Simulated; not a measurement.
# InP: the cost of one run

Method: DFT r2SCAN, scalar-relativistic, plane waves, PAW.

The COD entry's cell or inner coordinates are ideal or old and differ from later refinements, so a difference from it is no clean test against experiment.

1 further run of the same task is left out (set aside as unsound or not needed). Runs told in other sessions of the task aren't counted.

## 1. The system as given

It takes space group F-43m (No. 216, cubic). The conventional cell has a = 5.907 Å, b = 5.907 Å, c = 5.907 Å, α = 90.00°, β = 90.00°, γ = 90.00°. In (site symmetry -43m) has 4 P at 2.56 Å in its first shell of neighbours. P (site symmetry -43m) is surrounded by 4 In at 2.56 Å.

As a file:

```xyz
2
Lattice="0.0000 2.9536 2.9536 2.9536 0.0000 2.9536 2.9536 2.9536 0.0000" Properties=species:S:1:pos:R:3 pbc="T T T"
In    0.0000    0.0000    0.0000
P     4.4304    4.4304    4.4304
```

This cell was relaxed beforehand with the same method: volume 25.77 Å³/atom, gap on the mesh 1.03 eV.

## 2. The reference cell

The reference gives a free energy of -6371.7380 eV, pressure -0.01 GPa, largest force 0.000 eV/Å and gap on the mesh 1.03 eV. It was computed beforehand with the settings of the runs below.

## 3. The scan: one atom moved over a plane

Atom 2 (P) is moved by p along (1.000, 0.000, 0.000) and q along (0.000, 1.000, 0.000) (Å), all else fixed; its images in the other cells move with it. Points alike by symmetry are run once.

## 4. p = -0.300, q = -0.300

The input, input.yaml:

```yaml
crystal:
  lattice:
    - [0.0, 2.9535689145, 2.9535689145]
    - [2.9535689145, 0.0, 2.9535689145]
    - [2.9535689145, 2.9535689145, 0.0]
  atoms:
    - { symbol: In, position: [0.0, 0.0, 0.0] }
    - { symbol: P, position: [0.75, 0.75, 0.6484279667] }
basis:
  ecutwfc: 500
kpoints:
  mp_grid: { grid: [8, 8, 8] }
hamiltonian:
  xc: r2scan
scf:
  occupations: { method: gaussian, width: 0.05 }
output:
  forces: true
  stress: true
  eigenvalues: true
```

On the command line:

```sh
$ dft run input.yaml --threads 2 --pin off --max-ram 5120MiB --backend cpu --events-out ev --progress --plain --runs-dir out
```

**Question.** How long does this run take on 2 threads of Intel Xeon at 2.50GHz (Skylake/Cascade Lake), shared host, and how much memory does it need?

About 19 s, with a peak of 0.62 GiB.
